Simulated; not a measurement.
# Nb3Sn (Pm-3n): projected density of states in Python

The task is a projected density of states, for Nb3Sn (Pm-3n).

All numbers are computed with an electronic-structure code, driven from Python. Level of theory: DFT LDA, plane waves, PAW.

## (1) The structure

Symmetry: Pm-3n, No. 223, cubic system. Conventional cell: a = 5.282 Å, b = 5.282 Å, c = 5.282 Å, α = 90.00°, β = 90.00°, γ = 90.00°. Nb (site symmetry -4m2) has 2 Nb at 2.64 Å and 4 Sn at 2.95 Å in its first shell of neighbours. Around Sn (site symmetry m-3) lie 12 Nb at 2.95 Å.

No structure file is read: the coordinates are typed or built in the script.

## (2) Script

Contents of pdos_nb3sn.py:

```python
import warnings

import dft as az
import numpy as np


def main() -> None:
    warnings.simplefilter("ignore", az.DeckWarning)

    system = (
        az.Lattice.cubic(5.2821)
        .space_group(223)
        .atom("Nb", [0.25, 0.0, 0.5])
        .atom("Sn", [0.0, 0.0, 0.0])
    )

    base = (
        system.calculation()
        .occupations("fermi_dirac")
        .scf(tolerance=1e-09)
        .functional("LDA")
        .basis(510)
        .kpoints(6, 6, 6)
        .scf(extra_bands=22)
        .density_of_states(projected=True, energy_step=0.05)
    )
    history = []
    outcome = base.session().plan().execute(on_event=lambda event: history.append(event["data"]["dr2_ev"]) if event["event"] == "scf_iter" else None)
    summary = outcome.report
    print("density residual by iteration (eV):", " ".join(f"{value:.1e}" for value in history[:40]))

    dos = outcome.density_of_states()
    energy = np.asarray(dos.energies_ev) - dos.fermi_ev
    curves = {}
    for site in outcome.projected_density_of_states().sites:
        for shell in site.shells:
            weight = sum(np.sum(curve.g_bin_mean_per_ev, axis=0) for curve in shell.curves)
            name = f"{site.species} {shell.label}"
            curves[name] = curves.get(name, 0) + weight

    step = energy[1] - energy[0]
    windows = [(-6, -3), (-3, 0), (0, 4)]
    print("states by shell in windows of E - E_F (eV):", windows)
    for name, g in curves.items():
        print(f"{name:8s}", " ".join(f"{step * g[(energy >= a) & (energy < b)].sum():8.3f}" for a, b in windows))
    filled = (energy < 0) & (energy > -6)
    for name, g in curves.items():
        if g[filled].sum() * step > 0.5:
            print(f"centre of {name}: {np.average(energy[filled], weights=g[filled]):.2f} eV")


if __name__ == "__main__":
    main()
```

## (3) What the engine is handed

The package turns the script's settings into the engine's input:

```yaml
crystal:
  lattice:
    bravais: cubic
    a: 5.2821
  space_group: 223
  atoms:
    - { symbol: Nb, position: [0.25, 0.0, 0.5] }
    - { symbol: Sn, position: [0.0, 0.0, 0.0] }
basis:
  ecutwfc: 510.0
kpoints:
  mp_grid:
    grid: [6, 6, 6]
hamiltonian:
  xc: lda
scf:
  n_extra_bands: 22
  convergence:
    dr2_threshold: 1.0e-09
  occupations:
    method: fermi_dirac
output:
  dos:
    de: 0.05
    projected: true
```

## (4) Running it

Launch:

```bash
$ python pdos_nb3sn.py
```

Output:

```text
density residual by iteration (eV): 6.2e-02 2.0e-02 6.4e-04 6.8e-05 1.4e-06 5.6e-08 8.3e-10
states by shell in windows of E - E_F (eV): [(-6, -3), (-3, 0), (0, 4)]
Nb 4S       0.225    0.050    0.032
Nb 5S       1.356    0.967    0.808
Nb 4P       0.144    0.290    0.093
Nb 4D       4.011   21.587   24.721
Sn 5S       0.072    0.154    0.593
Sn 5P       2.676    2.578    1.235
Sn 4D       0.008    0.043    0.030
centre of Nb 5S: -2.96 eV
centre of Nb 4D: -1.67 eV
centre of Sn 5P: -2.85 eV
```

Wall time 5.9 s (1 thread of AMD EPYC 9R45 (Zen 5), shared host); peak memory 0.62 GiB.

## (5) The run's own record

The report of the run holds:

```csv
item,value
SCF cycles in all,7
k-points solved,20
plane waves,3887
bands,75
valence electrons,106
free energy (eV),-38416.46275
Fermi level (eV),17.017
"lowest empty less highest filled level on the mesh, by band count (eV)",-0.580
```

## (6) The density of states that the run wrote

From dos.tsv among the run's results, states per cell in windows of 2 eV from the Fermi level (on a coarse mesh the curve is spiky, and it ends where the bands solved end):

```csv
from,to,states
-10,-8,2.55
-8,-6,1.45
-6,-4,3.51
-4,-2,11.28
-2,0,19.76
0,2,8.58
2,4,19.76
4,6,9.00
6,8,5.46
```

## (7) Outcome

```
       quantity                                value
    free energy  -38416.4628 eV (-4802.0578 eV/atom)
gap on the mesh                                 none
```

In words: Filled and empty levels meet on the mesh: no gap at this level. Caveats:
- Curves are summed over the cell's atoms. Only shells that the potentials hold have channels, so projections don't add up to the total, least of all where a shell is missing (p of most metals); heights and places of peaks move with the mesh.
- The computed bands are complete only to about 6.4 eV above the Fermi level; beyond that the density of states is undercounted.
- A band centre counts only the states inside the window taken.
